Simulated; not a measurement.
# ErO: one candidate of a structure search, part 2 of 2

Aim: relax a trial structure of ErO and see where it ends.

DFT PBE, scalar-relativistic, plane waves, PAW; 4f electrons in the core of a trivalent norm-conserving potential. The steps go on from the part before.

## (3) Full relaxation

File input.yaml:

```yaml
crystal:
  lattice:
    - [3.21708615, 0.0, 0.0]
    - [-1.60854308, 2.78607833, 0.0]
    - [0.0, 0.0, 3.13874633]
  atoms:
    - { symbol: Er, position: [0.66666667, 0.33333333, 0.5] }
    - { symbol: O, position: [0.33333333, 0.66666667, 0.0] }
basis:
  ecutwfc: 770
kpoints:
  mp_grid: { grid: [18, 18, 18] }
hamiltonian:
  xc: pbe
  pseudopotentials:
    kind: paw
    paw: { Er: "pseudopotentials/pbe/nc/lanthanide_3plus/Er.nc.paw" }
scf:
  occupations: { method: gaussian, width: 0.1 }
output:
  forces: true
  stress: true
  eigenvalues: true
  write_density: true
  write_potential: true
  elf: true
  volumetric_format: npy
relax:
  adjacent_minimum: "off"
  f_tol: 0.01
  max_steps: 80
  cell: { stress_tol: 0.05 }
```

Started as:

```
> dft run input.yaml --threads 1 --pin off --max-ram 2560MiB --backend cpu --events-out ev --progress --plain --runs-dir out
```

What it wrote:

```text
Warning: RAYON_NUM_THREADS=1 ignored (pool sized by the plan → 1); use --threads N
Er: read from a norm-conserving record beside PAW files; such a site has no one-centre terms, and under a hybrid no exact exchange with its core (scaled_semilocal), whatever hamiltonian.pseudopotentials.frozen_core_exchange says
Engine: dft, x86_64-unknown-linux-gnu
Pseudopotentials: kind: paw
Pseudopotential: Er, nc, valence charge 11, recommended cutoff 761.918815 eV (normal), <dir>
Pseudopotential: O, paw, valence charge 6, recommended cutoff 420 eV (normal), O.paw
Functional definition: PBE
  parameter kappa = 0.804
  parameter beta = 0.06672455060314922
  exchange = pbe_x(kappa = kappa, mu = beta*pi^2/3)
  correlation = pbe_c(beta = beta)
Crystal: 2 atoms, lattice volume = 28.133 Å³
Basis set: ecut = 770 eV, 1353 PW (Γ), exchange–correlation on 60×60×60 points (8 copies of the dense FFT grid, shifted against one another)
Bands: 13, of which v1, the nominal top of the filled ones, is band 9 counted from 1 (8 counted from 0)
Symmetry: 12 space group operations
Space group: P-6m2 (ITA 187), of the structure as read, at distance tolerance 3.0e-5 Å
k-points: 370 of 5832 (time reversal used)
Non-local potential: Er, projectors of the file, l = 0: 2, l = 1: 2, l = 2: 2, l = 3: 1
Non-local potential: O, projectors of the file, l = 0: 2, l = 1: 2, l = 2: 1
PAW form: soft (Blöchl's): semilocal exchange-correlation on the pseudo side does not see the compensation charge
PAW one-centre angular grid: O, 110 points (default); XC on 64 Gauss nodes
Initial density: superposition of atomic densities (chi_scale 0.1, normalization cell, long waves kept (reshape's long-wave potential 0.00 eV rms))
Initial wavefunctions: pseudopotential atomic-orbital guess
Functional: x = pbe(κ = 0.804, μ = 0.2195149727645171), c = pbe(β = 0.06672455060314922)
SCF iter   1: F=—  HF=-1798.882977 eV  |F-HF|=—  |Δ(HF+E_count)|=         —  Δρ=9.87e-2  dr2=2.48e0  ethr=3.10e-3  ⟨swp⟩=5.0  Hψ=23749  notcnv=0
preconditioner: auto → none  [metal: Δε(μ)=0.007 eV  Ē_g=18.618 eV  σ=0.100 eV  W_gap=0.04  n_scr=8 (ndim 8)  ℏωp=27.1 eV  f_vac=0.000  D(μ)=2.09/eV (n_scr^D=20)  sad-step TF]
SCF iter   2: F=—  HF=-1798.523911 eV  |F-HF|=—  |Δ(HF+E_count)|=   3.59e-1  Δρ=4.96e-2  dr2=7.26e-1  ethr=3.10e-3  ⟨swp⟩=2.0  Hψ=9275  notcnv=0  defer=74
SCF iter   3: F=—  HF=-1798.369383 eV  |F-HF|=—  |Δ(HF+E_count)|=   1.55e-1  Δρ=3.45e-3  dr2=1.77e-3  ethr=3.10e-3  ⟨swp⟩=2.9  Hψ=8457  notcnv=0  defer=78
SCF iter   4: F=—  HF=-1798.370617 eV  |F-HF|=—  |Δ(HF+E_count)|=   1.23e-3  Δρ=8.04e-4  dr2=1.06e-4  ethr=1.04e-5  ⟨swp⟩=2.2  Hψ=10430  notcnv=0  defer=67
SCF iter   5: F=—  HF=-1798.370641 eV  |F-HF|=—  |Δ(HF+E_count)|=   2.40e-5  Δρ=1.15e-4  dr2=3.84e-6  ethr=6.26e-7  ⟨swp⟩=2.9  Hψ=7891  notcnv=0  defer=67
SCF iter   6: F=—  HF=-1798.370634 eV  |F-HF|=—  |Δ(HF+E_count)|=   6.48e-6  Δρ=3.55e-5  dr2=4.03e-7  ethr=2.26e-8  ⟨swp⟩=2.0  Hψ=7927  notcnv=0  defer=67
SCF iter   7: F=-1798.370634 eV  HF=-1798.370634 eV  |F-HF|=1.90e-9  |Δ(HF+E_count)|=   1.23e-7  Δρ=4.72e-6  dr2=3.41e-9  ethr=5.88e-10  ⟨swp⟩=10.8  Hψ=36490  notcnv=0
SCF 1 converged in 7 iterations: F = -1798.370634 eV  dr2 = 3.41e-9
relax step   1: F+E_penalty+E_count = -1798.37063411 eV  Δ(F+E_penalty+E_count) = +0.000e0 eV  max|allowed force component| = 9.252e-18 eV/Å  Δτ_max = 0.0000 Å  P = -2.050 GPa  Ω = 28.133 Å³  (7 SCF iters, dr2 threshold 1.00e-7 eV, accepted)
Crystal: 2 atoms, lattice volume = 27.638 Å³
Basis set: ecut = 770 eV, 1351 PW (Γ), exchange–correlation on 60×60×60 points (8 copies of the dense FFT grid, shifted against one another)
Initial density: handed on by an earlier stage of this run
Initial wavefunctions: those handed on with the density
iter 1 solved again at ethr=4.64e-5 eV; its pass at ethr=3.10e-3 eV (dr2=7.89e-3 eV) is discarded
SCF iter   1: F=—  HF=-1798.376216 eV  |F-HF|=—  |Δ(HF+E_count)|=         —  Δρ=4.89e-3  dr2=8.03e-3  ethr=4.64e-5  ⟨swp⟩=1.0  Hψ=34189  notcnv=0
preconditioner: auto → none  [metal: Δε(μ)=0.004 eV  Ē_g=19.070 eV  σ=0.100 eV  W_gap=0.02  n_scr=8 (ndim 8)  ℏωp=27.4 eV  f_vac=0.000  D(μ)=1.87/eV (n_scr^D=20)]
SCF iter   2: F=—  HF=-1798.373823 eV  |F-HF|=—  |Δ(HF+E_count)|=   2.39e-3  Δρ=1.67e-3  dr2=5.97e-4  ethr=4.64e-5  ⟨swp⟩=1.4  Hψ=5755  notcnv=0
SCF iter   3: F=—  HF=-1798.373734 eV  |F-HF|=—  |Δ(HF+E_count)|=   8.84e-5  Δρ=3.57e-4  dr2=1.08e-5  ethr=3.51e-6  ⟨swp⟩=2.0  Hψ=7755  notcnv=0
SCF iter   4: F=—  HF=-1798.373741 eV  |F-HF|=—  |Δ(HF+E_count)|=   7.29e-6  Δρ=6.89e-5  dr2=5.63e-7  ethr=6.33e-8  ⟨swp⟩=2.5  Hψ=7473  notcnv=0
iter 5 did not close the SCF: its close was put off for the readings that it lacked (scf_convergence_deferred on its scf_iter line)
SCF iter   5: F=-1798.373742 eV  HF=-1798.373742 eV  |F-HF|=5.55e-9  |Δ(HF+E_count)|=   4.67e-7  Δρ=8.09e-6  dr2=8.69e-9  ethr=3.31e-9  ⟨swp⟩=2.1  Hψ=6333  notcnv=0
SCF iter   6: F=-1798.373742 eV  HF=-1798.373742 eV  |F-HF|=8.53e-11  |Δ(HF+E_count)|=   7.13e-9  Δρ=8.53e-7  dr2=1.27e-10  ethr=5.11e-11  ⟨swp⟩=5.9  Hψ=28500  notcnv=0
the search or the solves at the SCF's close seem to have found levels that the self-consistency loop had missed (the run counts 2). By its estimate they hold under 1e-12 electrons; where the run keeps them, the occupations were computed again with them
SCF 2 converged in 6 iterations: F = -1798.373742 eV  dr2 = 1.27e-10
relax step   2: F+E_penalty+E_count = -1798.37374196 eV  Δ(F+E_penalty+E_count) = -3.108e-3 eV  max|allowed force component| = 6.476e-17 eV/Å  Δτ_max = 0.0000 Å  P = +0.362 GPa  Ω = 27.638 Å³  energy of the carried Pulay correction = +4.438e-5 eV  (6 SCF iters, dr2 threshold 2.00e-7 eV, accepted)
Crystal: 2 atoms, lattice volume = 27.669 Å³
Basis set: ecut = 770 eV, 1327 PW (Γ), exchange–correlation on 60×60×60 points (8 copies of the dense FFT grid, shifted against one another)
iter 1 solved again at ethr=1.21e-5 eV; its pass at ethr=3.10e-3 eV (dr2=2.05e-3 eV) is discarded
SCF iter   1: F=—  HF=-1798.377040 eV  |F-HF|=—  |Δ(HF+E_count)|=         —  Δρ=2.37e-3  dr2=2.00e-3  ethr=1.21e-5  ⟨swp⟩=1.9  Hψ=32789  notcnv=0
preconditioner: auto → none  [metal: Δε(μ)=0.004 eV  Ē_g=19.048 eV  σ=0.100 eV  W_gap=0.02  n_scr=8 (ndim 8)  ℏωp=27.3 eV  f_vac=0.000  D(μ)=2.05/eV (n_scr^D=20)]
SCF iter   2: F=—  HF=-1798.376437 eV  |F-HF|=—  |Δ(HF+E_count)|=   6.03e-4  Δρ=8.14e-4  dr2=1.60e-4  ethr=1.17e-5  ⟨swp⟩=1.4  Hψ=5693  notcnv=0
SCF iter   3: F=—  HF=-1798.376410 eV  |F-HF|=—  |Δ(HF+E_count)|=   2.72e-5  Δρ=1.68e-4  dr2=2.28e-6  ethr=9.40e-7  ⟨swp⟩=2.1  Hψ=7683  notcnv=0
iter 4 did not close the SCF: its close was put off for the readings that it lacked (scf_convergence_deferred on its scf_iter line)
SCF iter   4: F=-1798.376412 eV  HF=-1798.376412 eV  |F-HF|=2.03e-8  |Δ(HF+E_count)|=   1.72e-6  Δρ=2.82e-5  dr2=1.14e-7  ethr=1.34e-8  ⟨swp⟩=2.4  Hψ=7069  notcnv=0
iter 5 did not close the SCF: its close was put off for the readings that it lacked (scf_convergence_deferred on its scf_iter line)
SCF iter   5: F=-1798.376412 eV  HF=-1798.376412 eV  |F-HF|=1.03e-9  |Δ(HF+E_count)|=   6.13e-8  Δρ=4.20e-6  dr2=2.05e-9  ethr=6.71e-10  ⟨swp⟩=2.1  Hψ=6443  notcnv=0
SCF iter   6: F=-1798.376412 eV  HF=-1798.376412 eV  |F-HF|=7.59e-11  |Δ(HF+E_count)|=   1.29e-9  Δρ=9.18e-7  dr2=1.16e-10  ethr=1.21e-11  ⟨swp⟩=5.2  Hψ=26329  notcnv=0
SCF 3 converged in 6 iterations: F = -1798.376412 eV  dr2 = 1.16e-10
relax step   3: F+E_penalty+E_count = -1798.37641188 eV  Δ(F+E_penalty+E_count) = -2.670e-3 eV  max|allowed force component| = 2.313e-17 eV/Å  Δτ_max = 0.0000 Å  P = +0.106 GPa  Ω = 27.669 Å³  energy of the carried Pulay correction = +4.189e-5 eV  (6 SCF iters, dr2 threshold 2.00e-7 eV, accepted)
Crystal: 2 atoms, lattice volume = 27.699 Å³
iter 1 solved again at ethr=1.49e-8 eV; its pass at ethr=3.10e-3 eV (dr2=2.53e-6 eV) is discarded
SCF iter   1: F=—  HF=-1798.376423 eV  |F-HF|=—  |Δ(HF+E_count)|=         —  Δρ=8.22e-5  dr2=2.59e-6  ethr=1.49e-8  ⟨swp⟩=2.2  Hψ=31002  notcnv=0
preconditioner: auto → none  [metal: Δε(μ)=0.004 eV  Ē_g=19.042 eV  σ=0.100 eV  W_gap=0.03  n_scr=8 (ndim 8)  ℏωp=27.3 eV  f_vac=0.000  D(μ)=2.03/eV (n_scr^D=20)]
SCF iter   2: F=—  HF=-1798.376419 eV  |F-HF|=—  |Δ(HF+E_count)|=   4.33e-6  Δρ=3.30e-5  dr2=2.71e-7  ethr=1.49e-8  ⟨swp⟩=2.0  Hψ=7432  notcnv=0
iter 3 did not close the SCF: its close was put off for the readings that it lacked (scf_convergence_deferred on its scf_iter line)
SCF iter   3: F=-1798.376419 eV  HF=-1798.376419 eV  |F-HF|=3.99e-9  |Δ(HF+E_count)|=   8.66e-9  Δρ=7.03e-6  dr2=7.83e-9  ethr=1.59e-9  ⟨swp⟩=2.2  Hψ=7435  notcnv=0
iter 4 did not close the SCF: its close was put off for the readings that it lacked (scf_convergence_deferred on its scf_iter line)
SCF iter   4: F=-1798.376419 eV  HF=-1798.376419 eV  |F-HF|=1.30e-11  |Δ(HF+E_count)|=   4.97e-9  Δρ=7.55e-7  dr2=1.38e-10  ethr=4.61e-11  ⟨swp⟩=2.2  Hψ=6539  notcnv=0
iter 5 did not close the SCF: its close was put off for the readings that it lacked (scf_convergence_deferred on its scf_iter line)
SCF iter   5: F=-1798.376419 eV  HF=-1798.376419 eV  |F-HF|=6.82e-13  |Δ(HF+E_count)|=  4.52e-11  Δρ=1.56e-7  dr2=3.22e-12  ethr=1.00e-12  ⟨swp⟩=2.1  Hψ=6387  notcnv=0
SCF iter   6: F=-1798.376419 eV  HF=-1798.376419 eV  |F-HF|=4.55e-13  |Δ(HF+E_count)|=    0.00e0  Δρ=1.58e-8  dr2=5.33e-14  ethr=1.00e-12  ⟨swp⟩=4.2  Hψ=20332  notcnv=0
SCF 4 converged in 6 iterations: F = -1798.376419 eV  dr2 = 5.33e-14
relax step   4: F+E_penalty+E_count = -1798.37641891 eV  Δ(F+E_penalty+E_count) = -7.031e-6 eV  max|allowed force component| = 4.163e-17 eV/Å  Δτ_max = 0.0000 Å  P = -0.030 GPa  Ω = 27.699 Å³  energy of the carried Pulay correction = +3.919e-5 eV  (6 SCF iters, accepted)
Initial wavefunctions: pseudopotential atomic-orbital guess (no wavefunctions were taken with the density)
iter 1 solved again at ethr=7.25e-8 eV; its pass at ethr=3.10e-3 eV (dr2=1.23e-5 eV) is discarded
SCF iter   1: F=—  HF=-1798.376388 eV  |F-HF|=—  |Δ(HF+E_count)|=         —  Δρ=1.64e-5  dr2=4.03e-9  ethr=7.25e-8  ⟨swp⟩=3.0  Hψ=39403  notcnv=0
preconditioner: auto → none  [metal: Δε(μ)=0.005 eV  Ē_g=19.041 eV  σ=0.100 eV  W_gap=0.03  n_scr=8 (ndim 8)  ℏωp=27.3 eV  f_vac=0.000  D(μ)=2.03/eV (n_scr^D=20)]
SCF iter   2: F=—  HF=-1798.376385 eV  |F-HF|=—  |Δ(HF+E_count)|=   3.12e-6  Δρ=8.17e-6  dr2=9.88e-10  ethr=2.37e-11  ⟨swp⟩=3.0  Hψ=8988  notcnv=0
SCF iter   3: F=—  HF=-1798.376385 eV  |F-HF|=—  |Δ(HF+E_count)|=   1.08e-8  Δρ=5.38e-7  dr2=4.61e-11  ethr=5.81e-12  ⟨swp⟩=2.0  Hψ=7663  notcnv=0
iter 4 did not close the SCF: its close was put off for the readings that it lacked (scf_convergence_deferred on its scf_iter line)
SCF iter   4: F=-1798.376385 eV  HF=-1798.376385 eV  |F-HF|=4.55e-13  |Δ(HF+E_count)|=  2.27e-12  Δρ=1.39e-7  dr2=2.26e-12  ethr=1.00e-12  ⟨swp⟩=1.0  Hψ=4810  notcnv=0
iter 5 did not close the SCF: its close was put off for the readings that it lacked (scf_convergence_deferred on its scf_iter line)
SCF iter   5: F=-1798.376385 eV  HF=-1798.376385 eV  |F-HF|=2.27e-13  |Δ(HF+E_count)|=  1.14e-12  Δρ=3.24e-8  dr2=5.26e-14  ethr=1.00e-12  ⟨swp⟩=1.0  Hψ=4810  notcnv=0
iter 6 did not close the SCF: its close was put off for the readings that it lacked (scf_convergence_deferred on its scf_iter line)
SCF iter   6: F=-1798.376385 eV  HF=-1798.376385 eV  |F-HF|=2.27e-13  |Δ(HF+E_count)|=    0.00e0  Δρ=4.71e-9  dr2=3.50e-15  ethr=1.00e-12  ⟨swp⟩=1.0  Hψ=4810  notcnv=0
iter 7 did not close the SCF: its close was put off for the readings that it lacked (scf_convergence_deferred on its scf_iter line)
SCF iter   7: F=-1798.376385 eV  HF=-1798.376385 eV  |F-HF|=0.00e0  |Δ(HF+E_count)|=    0.00e0  Δρ=1.27e-9  dr2=3.89e-16  ethr=1.00e-12  ⟨swp⟩=1.0  Hψ=4810  notcnv=0
SCF iter   8: F=-1798.376385 eV  HF=-1798.376385 eV  |F-HF|=0.00e0  |Δ(HF+E_count)|=    0.00e0  Δρ=3.23e-10  dr2=1.35e-17  ethr=1.00e-12  ⟨swp⟩=2.6  Hψ=14465  notcnv=0
SCF 5 converged in 8 iterations: F = -1798.376385 eV  dr2 = 1.35e-17
relax step   5: F+E_penalty+E_count = -1798.37638469 eV  Δ(F+E_penalty+E_count) = +3.422e-5 eV  max|allowed force component| = 2.776e-17 eV/Å  Δτ_max = 0.0000 Å  P = -0.031 GPa  Ω = 27.699 Å³  stress off target by 3.32e-2 GPa  SCF on the basis re-selected at this cell (its energy is not comparable with the rows above)  (8 SCF iters)
basis re-selected at this cell: Δ(F+E_penalty+E_count) = +3.422e-5 eV, ΔP = -0.001 GPa vs the last step (what re-selecting the basis moved, of the pressure what is left beyond the Pulay correction that the steps carried, after the strain that the cell walked since its last selection, with what the two solves' SCF thresholds leave and, on support functions, any second-order correction that the steps lacked; it is no measure of the basis error at this ecutwfc). This SCF's stress stands 3.32e-2 GPa from its target on what of the cell is left free (relax.cell.stress_tol is 5.00e-2 GPa) and its largest allowed force component is 2.78e-17 eV/Å (relax.f_tol is 1.00e-2 eV/Å): within both
SCF converged after 8 iterations
Free energy (F): -1798.376385 eV
Harris-Foulkes:  -1798.376385 eV  (|F-HF|=0.00e0)
Internal energy: -1798.366210 eV  (E = F + TS)
E sigma→0 (E₀):  -1798.371298 eV
Entropy (-TS):   -0.010174 eV (-5.087 meV/atom)
Fermi energy:    14.956899 eV
--- Per-component energies (eV) ---
  E_band       = -73.394100
  E_kinetic    = 483.924006
  E_local      = -713.657029  (includes V_loc(G=0)·N_el)
  E_nonlocal   = 41.934027
  E_hartree    = 227.565878
  E_xc         = -389.977071
  E_vxc        = -305.352370  (∫ρ·V_xc dr)
  E_paw        = -157.815841  (= ΣΔE_a)
  E_vpaw       = -35.374656  (= ΣTr[D̂ρ^β])
  E_aug_tail   = 0.000166  (compensation charges beyond the density's cutoff)
  E_ewald      = -1290.340346
  E_smearing   = -0.010174  (= −TS)
  E_closure    = 0.000000  (closes the sum)
  Σ components = -1798.376385   (vs F -1798.376385, Δ=0.00e0)
--- Forces (eV/Å), atoms counted from 1 ---
  atom   1  Er     0.00000000    -0.00000000    -0.00000000
  atom   2  O      0.00000000    -0.00000000     0.00000000
  max |Σ_I F_I| component: 2.04e-16 eV/Å
--- Stress (GPa, compression-positive) ---
       -0.033220       0.000000      -0.000000
        0.000000      -0.033220      -0.000000
       -0.000000      -0.000000      -0.026681
  P = ⅓ Tr σ = -0.0310 GPa (-0.310 kbar)
--- Band table (eV; the first three rows and the last of 370) ---
  k-point 0: bands = ["-36.2378", "-9.7179", "-9.6908", "-9.6908", "-5.3601", "9.7943", "9.7943", "10.4810", "12.7928", "14.8007", "18.5943", "18.5943", "21.3627"]
  k-point 1: bands = ["-36.2355", "-9.7790", "-9.6875", "-9.6875", "-5.3026", "9.8034", "9.8034", "10.2786", "12.9930", "14.9239", "18.4981", "18.4981", "21.3378"]
  k-point 2: bands = ["-36.2287", "-9.9469", "-9.6777", "-9.6777", "-5.1443", "9.8084", "9.8294", "9.8294", "13.4649", "15.2819", "18.2478", "18.2478", "21.2379"]
  k-point 369: bands = ["-36.0564", "-10.5567", "-10.3672", "-10.2864", "-4.8538", "7.6260", "8.8006", "10.1807", "16.2847", "18.9685", "19.9077", "21.2922", "21.7508"]
--- Relaxed structure (4 steps of the walk, 4 accepted, 1 SCFs on fresh bases) ---
  F+E_penalty+E_count = -1798.37638469 eV   max|allowed force component| = 2.776e-17 eV/Å   (the final SCF, on the basis selected at the relaxed cell)
  cell:  # Å, volume = 27.6987 Å³
    - [3.217174725609207, 2.8868308303336067e-9, 9.200564060420292e-19]
    - [-1.6085873653046723, 2.7861550393473884, -4.600282037359944e-19]
    - [8.976519540599238e-19, -3.710160796161264e-33, 3.090147930078843]
  atoms:
    - { symbol: Er, position: [0.6666666666666666, 0.33333333333333337, 0.5000000000000001] }
    - { symbol: O, position: [0.3333333333333334, 0.6666666666666667, 2.606189109717709e-34] }
```

Wall time 5.7 min (1 thread of Intel Xeon at 2.50GHz (Skylake/Cascade Lake), shared host); peak memory 0.69 GiB.

Relaxation path:

| step | energy from step 1 (eV/cell) | largest force component (eV/Å) | pressure (GPa) | volume (Å³) |
| --- | --- | --- | --- | --- |
| 1 | 0.0000 | 0.0000 | -2.05 | 28.13 |
| 2 | -0.0031 | 0.0000 | 0.36 | 27.64 |
| 3 | -0.0058 | 0.0000 | 0.11 | 27.67 |
| 4 | -0.0058 | 0.0000 | -0.03 | 27.70 |
| 5 | -0.0058 | 0.0000 | -0.03 | 27.70 |

Step 1 is the start. Step 5 repeats the geometry before it on a plane-wave basis chosen anew for that cell, so its energy need not be comparable with the rows above.

|  | before | after | change |
| --- | --- | --- | --- |
| a (Å) | 3.217 | 3.217 | 0.0 % |
| b (Å) | 3.217 | 3.217 | 0.0 % |
| c (Å) | 3.139 | 3.090 | -1.5 % |
| volume (Å³/atom) | 14.07 | 13.85 | -1.5 % |
| shortest distance (Å) | 2.432 | 2.416 | -0.6 % |
| space group (0.01 Å) | P-6m2 | P-6m2 | same |

Forces and stress were held to the start's 12 operations: a distortion of lower symmetry was not tested.

Density in a lattice plane of the grid's cell (edges 3.22 and 3.09 Å, at 0.333 of the third edge), which holds Er.

Ten even steps from ' ' (0.14 e/Å³) to '@' (3.12 e/Å³):
```
                                                
                                                
                                ..              
                          ....::::::....        
                      ..::--====++====--::..    
                    ..::==++##%%%%%%##++==::..  
                  ..::==**%%@@@@@@@@@@%%**==::..
                  ..--++%%@@@@%%%%%%@@@@%%++--..
                  ::==##@@@@%%**++**%%@@@@##==::
                ..::==##@@@@##==--==##@@@@##==::
                  ::==##@@@@%%**++**%%@@@@##==::
                  ..--++%%@@@@%%%%%%@@@@%%++--..
                  ..::==**%%@@@@@@@@@@%%**==::..
                    ..::==++##%%%%%%##++==::..  
                      ..::--====++====--::..    
                          ....::::::....        
                                ..              
                                                
                                                
                                                
```
Columns run along the first of these edges and rows up along the second, over one cell in 24 and 20 even steps from the bottom left corner. Atoms in the plane (fractional): Er at (0.67, 0.50).

ELF in the same plane.

Values, 12 rows by 12 columns:
```
0.37 0.54 0.58 0.53 0.38 0.18 0.11 0.13 0.16 0.13 0.10 0.17
0.18 0.36 0.43 0.37 0.20 0.09 0.18 0.39 0.48 0.38 0.17 0.09
0.08 0.16 0.23 0.17 0.09 0.15 0.51 0.80 0.85 0.80 0.52 0.16
0.12 0.11 0.14 0.11 0.14 0.45 0.78 0.84 0.81 0.84 0.79 0.46
0.25 0.13 0.14 0.13 0.28 0.71 0.82 0.58 0.36 0.59 0.83 0.69
0.34 0.15 0.15 0.15 0.36 0.79 0.80 0.32 0.05 0.35 0.82 0.76
0.25 0.13 0.14 0.13 0.28 0.71 0.82 0.58 0.36 0.59 0.83 0.69
0.12 0.11 0.14 0.11 0.14 0.45 0.78 0.84 0.81 0.84 0.79 0.46
0.08 0.16 0.23 0.17 0.09 0.15 0.51 0.80 0.85 0.80 0.52 0.16
0.18 0.36 0.43 0.37 0.20 0.09 0.18 0.39 0.48 0.38 0.17 0.09
0.37 0.54 0.58 0.53 0.38 0.18 0.11 0.13 0.16 0.13 0.10 0.17
0.47 0.60 0.63 0.60 0.46 0.26 0.13 0.11 0.11 0.11 0.12 0.24
```
Columns run along the first of these edges and rows up along the second, over one cell in 12 and 12 even steps from the bottom left corner. Atoms in the plane (fractional): Er at (0.67, 0.50).

Both are smooth fields of the valence electrons: close to the nuclei they are not physical.

Maxima of ELF outside the ion cores: 0.83 in the shell around O, 0.6 Å from O; 0.65 between the atoms, 1.9 Å from Er.

## (4) Outcome

This closing draws on all 2 parts. Changes of volume or cell count from the first structure of part 1.

| quantity | value |
| --- | --- |
| symmetry at the end (tolerance 0.05 Å) | space group P-6m2 (No. 187) |
| conventional cell | a = 3.217 Å, b = 3.217 Å, c = 3.090 Å, α = 90.00°, β = 90.00°, γ = 120.00° |
| volume | 13.85 Å³/atom |
| energy over the elements (uncorrected; H, N, O, F and Cl as molecules) | -2.50 eV/atom |
| gap on the mesh | none (metal) |

**Reading.** The space group P-6m2 (No. 187) is kept, and the volume per atom shrinks by 1.5 % from the first guess. A negative formation energy is needed for stability but isn't enough; other structures and compounds were not set against it here. No finished test with a distortion of lower symmetry is shown, so the end may be a saddle point. Spin-orbit coupling is left out for Er. The final runs have no spin polarisation, so a magnetic state may lie lower. The lanthanide's 4f electrons sit in the core of its potential, so it is trivalent by construction and shows no f bands or moments.

